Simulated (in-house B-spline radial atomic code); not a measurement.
# Pu⁸⁶⁺: excited configurations

Aim: the energies of several excited configurations of Pu⁸⁶⁺ above a reference configuration, each from its own self-consistent run.

Method: Dirac-Hartree-Fock, average of configuration, Fermi nucleus, basis-set limit. Code: in-house B-spline radial atomic code version 1.

### Step 1. Starting point

| Item | Value |
| --- | --- |
| element | plutonium (Z = 94) |
| charge | +86 |
| electrons | 8 |
| configuration | [He] 2s2 2p4 |
| Hamiltonian | Dirac-Coulomb |
| nucleus | Fermi, rms radius 5.895 fm |

Outer shells as boxes (Hund's rule):

[He] 2s2 2p4
```
[He] core
2s [↑↓]
2p [↑↓][↑ ][↑ ]
```

The boxes draw the filling by Hund's rule, which heavy ions in jj coupling don't follow; these runs average over all states of the configuration.

Settings of the run:

```ini
Z = 94
electrons = 8.0
configuration = [He] 2s2 2p4
hamiltonian = dirac
method = hf
spin_polarised = False
nucleus = fermi
rms_radius = 5.8948
mass_number = 244
atomic_mass = 244.064204401
speed_of_light = 137.035999084
```

The reference is known from an earlier run: -17034.198024 hartree in all. Up to eight levels, counted from the top:

```csv
orbital,occupation,energy (eV),<r> (bohr)
1s1/2,2,-132947.7,0.01320
2s1/2,2,-32507.5,0.05353
2p1/2,1.33333,-31947.0,0.04310
2p3/2,2.66667,-27462.6,0.05297
```

### Step 2. [He] 2s1 2p4 3s1

The settings differ from step 1 so:

```diff
@@ -2,3 +2,3 @@
 electrons = 8.0
-configuration = [He] 2s2 2p4
+configuration = [He] 2s1 2p4 3s1
 hamiltonian = dirac
```

The program writes no log. Results of the run, from its result record (rounded, main fields):

```text
{
  "status": "converged",
  "scf [iteration, energy, orbital gradient]": [
    [1, -16322.0830643, 198.0],
    [2, -15929.7352096, 66.1],
    [3, -16329.4766872, 7.75],
    [4, -16335.9252627, 5.38],
    [5, -16338.5203574, 1.92],
    [6, -16339.0976912, 1.31],
    [7, -16339.1628843, 0.168],
    [8, -16339.1644189, 0.0512],
    [9, -16339.1644374, 0.00207],
    [10, -16339.1644379, 0.00199],
    [11, -16339.1644379, 0.000405],
    [12, -16339.1644379, 0.000147],
    [13, -16339.1644379, 3.65e-05],
    [14, -16339.1644379, 1.24e-05],
    [15, -16339.1644379, 1.47e-06],
    [16, -16339.1644379, 2.03e-08]
  ],
  "energy [hartree]": {"total": -16339.1644379, "kinetic": 21601.0226423, "nuclear": -38496.2241095, "coulomb": 671.811104922, "exact_exchange": -115.774075612},
  "breit [hartree]": {"gaunt": 24.50832, "retardation": -1.81149, "frequency_dependence": -0.6081425},
  "qed [hartree]": {"self_energy": 32.72839, "uehling": -8.657633, "wichmann_kroll": 0.4725733},
  "total_with_corrections [hartree]": -16292.5041386,
  "orbitals [hartree, bohr; first row names the columns]": [
    ["name", "occ", "eps", "<r>"],
    ["1s1/2", 2.0, -4898.1196, 0.013198],
    ["2s1/2", 1.0, -1130.3081, 0.050207],
    ["2p1/2", 1.3333, -1181.7568, 0.042942],
    ["2p3/2", 2.6667, -1015.6224, 0.052786],
    ["3s1/2", 1.0, -572.57774, 0.13236]
  ],
  "sum_r [bohr^k]": {"-1": 409.6946, "1": 0.4069812, "2": 0.03526215},
  "energy_minus_base [hartree]": 695.033586,
  "energy_minus_base_with_corrections [hartree]": 692.150928
}
```

Run time: 0.3 s. Hardware: 1 thread, shared host.

energy_minus_base is the energy less that of the reference run.

### Step 3. Configuration [He] 2s2 2p3 4p1

The settings differ from step 2 so:

```diff
@@ -2,3 +2,3 @@
 electrons = 8.0
-configuration = [He] 2s1 2p4 3s1
+configuration = [He] 2s2 2p3 4p1
 hamiltonian = dirac
```

Main fields:

```text
{
  "status": "converged",
  "scf [iteration, energy, orbital gradient]": [
    [1, -16209.2227484, 12.9],
    [2, -16225.0514199, 0.0899],
    [3, -16225.0530135, 0.0443],
    [4, -16225.0534025, 0.0218],
    [5, -16225.0535282, 0.000325],
    [6, -16225.0535282, 1.95e-06],
    [7, -16225.0535282, 9.47e-09]
  ],
  "energy [hartree]": {"total": -16225.0535282, "kinetic": 21680.1535711, "nuclear": -38427.1379806, "coulomb": 645.905820685, "exact_exchange": -123.974939511},
  "breit [hartree]": {"gaunt": 23.78701, "retardation": -1.606141, "frequency_dependence": -0.447374},
  "qed [hartree]": {"self_energy": 34.23078, "uehling": -9.0888, "wichmann_kroll": 0.4944525},
  "total_with_corrections [hartree]": -16177.6537452,
  "orbitals [hartree, bohr; first row names the columns]": [
    ["name", "occ", "eps", "<r>"],
    ["1s1/2", 2.0, -4904.2389, 0.01319],
    ["2s1/2", 2.0, -1205.1614, 0.053359],
    ["2p1/2", 1.0, -1187.2065, 0.042901],
    ["2p3/2", 2.0, -1021.0961, 0.052698],
    ["4p1/2", 0.33333, -267.8571, 0.23058],
    ["4p3/2", 0.66667, -248.45667, 0.24984]
  ],
  "sum_r [bohr^k]": {"-1": 408.9685, "1": 0.5248181, "2": 0.08412025},
  "energy_minus_base [hartree]": 809.144496,
  "energy_minus_base_with_corrections [hartree]": 807.001322
}
```

Run time: 0.15 s. Hardware: 1 thread, shared host.

### Step 4. Run with [He] 2s1 2p4 3d1

The settings differ from step 3 so:

```diff
@@ -2,3 +2,3 @@
 electrons = 8.0
-configuration = [He] 2s2 2p3 4p1
+configuration = [He] 2s1 2p4 3d1
 hamiltonian = dirac
```

Main fields:

```text
{
  "status": "converged",
  "scf [iteration, energy, orbital gradient]": [
    [1, -16255.5060784, 18.4],
    [2, -16272.2715389, 0.262],
    [3, -16272.2760094, 0.129],
    [4, -16272.277083, 0.0632],
    [5, -16272.2774222, 0.00117],
    [6, -16272.2774223, 1.25e-06],
    [7, -16272.2774223, 1.61e-08]
  ],
  "energy [hartree]": {"total": -16272.2774223, "kinetic": 21379.9152265, "nuclear": -38211.0576903, "coulomb": 674.415131049, "exact_exchange": -115.550089577},
  "breit [hartree]": {"gaunt": 24.23283, "retardation": -1.799069, "frequency_dependence": -0.6186722},
  "qed [hartree]": {"self_energy": 32.05907, "uehling": -8.477014, "wichmann_kroll": 0.4632951},
  "total_with_corrections [hartree]": -16226.3892981,
  "orbitals [hartree, bohr; first row names the columns]": [
    ["name", "occ", "eps", "<r>"],
    ["1s1/2", 2.0, -4898.5486, 0.013196],
    ["2s1/2", 1.0, -1202.0202, 0.053372],
    ["2p1/2", 1.3333, -1181.2648, 0.042937],
    ["2p3/2", 2.6667, -1014.9937, 0.052788],
    ["3d3/2", 0.4, -439.02101, 0.11268],
    ["3d5/2", 0.6, -428.36131, 0.11708]
  ],
  "sum_r [bohr^k]": {"-1": 406.6573, "1": 0.3931011, "2": 0.03135473},
  "energy_minus_base [hartree]": 761.920602,
  "energy_minus_base_with_corrections [hartree]": 758.265769
}
```

Run time: 0.24 s. Hardware: 1 thread, shared host.

Radial density 4πr²n(r) and radial functions P(r) = rR(r):

```csv
r (bohr),4πr²n,2s1/2,2p3/2,3d5/2
0.000905,19.94,1.1747,0.0203,0.0001
0.00125,30.07,1.4301,0.0366,0.0002
0.00172,43.99,1.7084,0.0652,0.0004
0.00238,62.54,1.9991,0.1164,0.0010
0.00328,84.47,2.2562,0.2039,0.0025
0.00453,107.3,2.4197,0.3530,0.0062
0.00624,125.0,2.3892,0.5952,0.0149
0.00862,130.8,2.0335,0.9787,0.0357
0.0119,120.4,1.2199,1.5425,0.0828
0.0164,100.8,-0.1042,2.2927,0.1844
0.0226,88.42,-1.8077,3.1554,0.3903
0.0312,92.32,-3.4585,3.9110,0.7738
0.0431,94.79,-4.3517,4.1860,1.3954
0.0594,72.10,-3.9637,3.6656,2.1994
0.0820,36.13,-2.5303,2.4327,2.9030
0.113,14.14,-1.0394,1.1082,2.9901
0.156,5.001,-0.2354,0.2974,2.1868
0.215,0.9547,-0.0243,0.0392,1.0002
0.297,0.05127,-0.0008,0.0019,0.2360
0.410,0.0004520,0.0000,0.0000,0.0226
```

Clear maxima of the radial density (full grid of the record): 0.0086, 0.037 bohr.

X-ray form factor of the spherical density:

```csv
sinθ/λ (1/Å),f (electrons)
0,8.000
0.1,7.998
0.2,7.991
0.3,7.979
0.4,7.963
0.6,7.918
0.8,7.855
1,7.776
1.4,7.575
1.8,7.325
2.5,6.807
4,5.590
6,4.163
```

### Step 5. [He] 2s2 2p3 5g1

The settings differ from step 4 so:

```diff
@@ -2,3 +2,3 @@
 electrons = 8.0
-configuration = [He] 2s1 2p4 3d1
+configuration = [He] 2s2 2p3 5g1
 hamiltonian = dirac
```

Main fields:

```text
{
  "status": "converged",
  "scf [iteration, energy, orbital gradient]": [
    [1, -16106.4912916, 12.9],
    [2, -16122.4023525, 0.0891],
    [3, -16122.404579, 0.0437],
    [4, -16122.4051209, 0.0214],
    [5, -16122.4052952, 0.000434],
    [6, -16122.4052952, 3.73e-06],
    [7, -16122.4052952, 8.82e-09]
  ],
  "energy [hartree]": {"total": -16122.4052952, "kinetic": 21544.0665747, "nuclear": -38174.7360429, "coulomb": 631.774592051, "exact_exchange": -123.510419069},
  "breit [hartree]": {"gaunt": 23.49792, "retardation": -1.551978, "frequency_dependence": -0.431425},
  "qed [hartree]": {"self_energy": 34.18603, "uehling": -9.084634, "wichmann_kroll": 0.4941451},
  "total_with_corrections [hartree]": -16075.2653174,
  "orbitals [hartree, bohr; first row names the columns]": [
    ["name", "occ", "eps", "<r>"],
    ["1s1/2", 2.0, -4906.6956, 0.01319],
    ["2s1/2", 2.0, -1206.8937, 0.053342],
    ["2p1/2", 1.0, -1189.0654, 0.042892],
    ["2p3/2", 2.0, -1022.8113, 0.052685],
    ["5g7/2", 0.44444, -152.61988, 0.31158],
    ["5g9/2", 0.55556, -151.99821, 0.31375]
  ],
  "sum_r [bohr^k]": {"-1": 406.2833, "1": 0.594112, "2": 0.1232537},
  "energy_minus_base [hartree]": 911.792729,
  "energy_minus_base_with_corrections [hartree]": 909.389749
}
```

Run time: 0.26 s. Hardware: 1 thread, shared host.

### Step 6. Configuration [He] 2s1 2p4 4d1

The settings differ from step 5 so:

```diff
@@ -2,3 +2,3 @@
 electrons = 8.0
-configuration = [He] 2s2 2p3 5g1
+configuration = [He] 2s1 2p4 4d1
 hamiltonian = dirac
```

Main fields:

```text
{
  "status": "converged",
  "scf [iteration, energy, orbital gradient]": [
    [1, -16065.9743695, 18.4],
    [2, -16082.894153, 0.264],
    [3, -16082.8981145, 0.129],
    [4, -16082.8990697, 0.0636],
    [5, -16082.8993731, 0.00115],
    [6, -16082.8993732, 8.72e-07]
  ],
  "energy [hartree]": {"total": -16082.8993732, "kinetic": 21183.6440364, "nuclear": -37796.121176, "coulomb": 644.304505978, "exact_exchange": -114.726739529},
  "breit [hartree]": {"gaunt": 24.06988, "retardation": -1.762122, "frequency_dependence": -0.6168028},
  "qed [hartree]": {"self_energy": 32.05512, "uehling": -8.477687, "wichmann_kroll": 0.4633312},
  "total_with_corrections [hartree]": -16037.1400168,
  "orbitals [hartree, bohr; first row names the columns]": [
    ["name", "occ", "eps", "<r>"],
    ["1s1/2", 2.0, -4902.9734, 0.013196],
    ["2s1/2", 1.0, -1206.0937, 0.053346],
    ["2p1/2", 1.3333, -1185.4497, 0.042914],
    ["2p3/2", 2.6667, -1019.0393, 0.052748],
    ["4d3/2", 0.4, -245.98779, 0.22922],
    ["4d5/2", 0.6, -241.41376, 0.23465]
  ],
  "sum_r [bohr^k]": {"-1": 402.2431, "1": 0.5101009, "2": 0.0781097},
  "energy_minus_base [hartree]": 951.298651,
  "energy_minus_base_with_corrections [hartree]": 947.51505
}
```

Wall time 0.22 s (1 thread, shared host).

### Step 7. The excitation energies

| net move | configuration | energy above the reference (eV) | with Breit, QED, recoil (eV) | largest <r> (bohr) |
| --- | --- | --- | --- | --- |
| 2s → 3s | [He] 2s1 2p4 3s1 | 18912.8 | 18834.4 | 0.132 |
| 2s → 3d | [He] 2s1 2p4 3d1 | 20732.9 | 20633.5 | 0.117 |
| 2p → 4p | [He] 2s2 2p3 4p1 | 22017.9 | 21959.6 | 0.250 |
| 2p → 5g | [He] 2s2 2p3 5g1 | 24811.1 | 24745.8 | 0.314 |
| 2s → 4d | [He] 2s1 2p4 4d1 | 25886.2 | 25783.2 | 0.235 |

Quantum defects of the promoted electron, δ = n − ζ/√(−2ε) with ζ = 87 and ε its orbital energy in hartree:

| promotion | δ |
| --- | --- |
| 2s → 3s | 0.429 |
| 2s → 3d | 0.042 |
| 2p → 4p | 0.147 |
| 2p → 5g | 0.015 |
| 2s → 4d | 0.056 |

**Reading.** At the bottom stands 2s → 3s (18912.8 eV), at the top 2s → 4d (25886.2 eV). Of those tabulated, the defect is largest for 3s (0.43) and least for 5g (0.01). Two partly filled shells share a symmetry and can mix in the average, which may lower the energy, for: 2s → 3s; 2p → 4p. These are averages over configurations, without correlation, not spectroscopic levels.
